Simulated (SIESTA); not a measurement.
A calculation with SIESTA 5.4.2 of ZrB (ASE script, structure typed inline):

The input run.py:

```python
from ase import Atoms
from ase.calculators.siesta import Siesta
from ase.units import Ry, GPa

atoms = Atoms(
    ['Zr', 'B'],
    cell=[
        [0.0, 2.325, 2.325],
        [2.325, 0.0, 2.325],
        [2.325, 2.325, 0.0],
    ],
    scaled_positions=[
        [0.0, 0.0, 0.0],
        [0.5, 0.5, 0.5],
    ],
    pbc=True,
)

fdf = {
    'SCFMustConverge': False,
    'OccupationFunction': 'FD',
    'ElectronicTemperature': '0.05 eV',
    'MaxSCFIterations': '120',
    'SCF.Mixer.Method': 'Pulay',
    'SCF.Mixer.Weight': '0.25',
    'SCF.Mixer.History': '8',
    'SCF.DM.Tolerance': '5.0e-05',
    'SCF.H.Tolerance': '1.0e-03 eV',
    'WriteForces': 'true',
    'Charge.Mulliken': 'end',
    'BandLinesScale': 'ReciprocalLatticeVectors',
    'BandLines': ['  1    0.000000   0.000000   0.000000  \\Gamma', ' 12    0.500000   0.000000   0.500000  X', '  6    0.500000   0.250000   0.750000  W', '  4    0.375000   0.375000   0.750000  K', ' 13    0.000000   0.000000   0.000000  \\Gamma', ' 11    0.500000   0.500000   0.500000  L', '  8    0.625000   0.250000   0.625000  U', '  4    0.500000   0.250000   0.750000  W', '  9    0.500000   0.500000   0.500000  L', '  8    0.375000   0.375000   0.750000  K', '  1    0.625000   0.250000   0.625000  U', '  4    0.500000   0.000000   0.500000  X'],
    'PAO.Basis': ['Zr.1 5', 'n=4 0 2', '  3.497 0.000', 'n=5 0 2', '  8.986 0.000', 'n=4 1 2', '  4.065 0.000', 'n=5 1 1', '  8.986', 'n=4 2 2', '  7.326 0.000'],
}
calc = Siesta(
    label="ZrB",
    command="siesta < PREFIX.fdf > PREFIX.out",
    pseudo_path="pseudos",
    pseudo_qualifier="",
    xc=('GGA', 'PBEsol'),
    basis_set="DZP",
    mesh_cutoff=800 * Ry,
    energy_shift=0.003 * Ry,
    kpts=[10, 10, 10],
    spin="non-polarized",
    fdf_arguments=fdf,
)
atoms.calc = calc

print(f"energy = {atoms.get_potential_energy():.6f} eV")
free = atoms.get_potential_energy(force_consistent=True)
print(f"free energy = {free:.6f} eV")
print("forces (eV/A):")
print(atoms.get_forces(apply_constraint=False).round(6))
print("stress (GPa, Voigt order, tension positive):", (atoms.get_stress() / GPa).round(4))
```

Potentials or basis: PseudoDojo 0.4 standard (PBEsol files), DZP (energy shift 0.003 Ry; two zetas on semicore shells).

Launch:

```console
$ python run.py
```

Write the same calculation in another form: native input, structure typed inline.

As run:

File ZrB.fdf:

```
SystemName                      ZrB
SystemLabel                     ZrB
NumberOfSpecies                 2
NumberOfAtoms                   2
%block ChemicalSpeciesLabel
  1  40 Zr
  2   5 B
%endblock ChemicalSpeciesLabel

LatticeConstant                 1.0 Ang
%block LatticeVectors
     0.0000000000     2.3250000000     2.3250000000
     2.3250000000     0.0000000000     2.3250000000
     2.3250000000     2.3250000000     0.0000000000
%endblock LatticeVectors
AtomicCoordinatesFormat         Fractional
%block AtomicCoordinatesAndAtomicSpecies
     0.0000000000     0.0000000000     0.0000000000  1  Zr
     0.5000000000     0.5000000000     0.5000000000  2  B
%endblock AtomicCoordinatesAndAtomicSpecies

%block kgrid.MonkhorstPack
   10   0   0  0.0
    0  10   0  0.0
    0   0  10  0.0
%endblock kgrid.MonkhorstPack
XC.Functional                   GGA
XC.Authors                      PBEsol
PAO.BasisSize                   DZP
PAO.EnergyShift                 0.003 Ry
Mesh.Cutoff                     800 Ry
OccupationFunction              FD
ElectronicTemperature           0.05 eV
MaxSCFIterations                120
SCF.MustConverge                false
SCF.Mixer.Method                Pulay
SCF.Mixer.Weight                0.25
SCF.Mixer.History               8
SCF.DM.Tolerance                5.0e-05
SCF.H.Tolerance                 1.0e-03 eV
WriteForces                     true
Charge.Mulliken                 end
BandLinesScale                  ReciprocalLatticeVectors
%block BandLines
    1    0.000000   0.000000   0.000000  \Gamma
   12    0.500000   0.000000   0.500000  X
    6    0.500000   0.250000   0.750000  W
    4    0.375000   0.375000   0.750000  K
   13    0.000000   0.000000   0.000000  \Gamma
   11    0.500000   0.500000   0.500000  L
    8    0.625000   0.250000   0.625000  U
    4    0.500000   0.250000   0.750000  W
    9    0.500000   0.500000   0.500000  L
    8    0.375000   0.375000   0.750000  K
    1    0.625000   0.250000   0.625000  U
    4    0.500000   0.000000   0.500000  X
%endblock BandLines
%block PAO.Basis
  Zr 5
  n=4 0 2
    3.497 0.000
  n=5 0 2
    8.986 0.000
  n=4 1 2
    4.065 0.000
  n=5 1 1
    8.986
  n=4 2 2
    7.326 0.000
%endblock PAO.Basis
```

Potentials or basis: PseudoDojo 0.4 standard (PBEsol files), DZP (energy shift 0.003 Ry; two zetas on semicore shells).

Command:

```console
$ siesta ZrB.fdf > ZrB.out 2>&1
```

Both were run:

|  | ASE script, structure typed inline | native input, structure typed inline |
| --- | --- | --- |
| Pressure | 30.4 GPa | 30.4 GPa |
| Band gap on the k mesh | none (metal or under the smearing width) | none (metal or under the smearing width) |

Keys that steer only the numerical path or the files written may differ.

Caveat: the pressure on the cell as given is tens of GPa; the basis of atomic orbitals isn't converged, which shifts pressures, moduli and gaps.

Time and hardware: of two timed runs behind this (PBEsol band structure; inputs of 2 atoms), the shorter took 72 s of wall time and the longer 88 s, on one thread of Arm Neoverse V1 or Arm Neoverse V2. The hosts were shared with other jobs, which can slow a run.
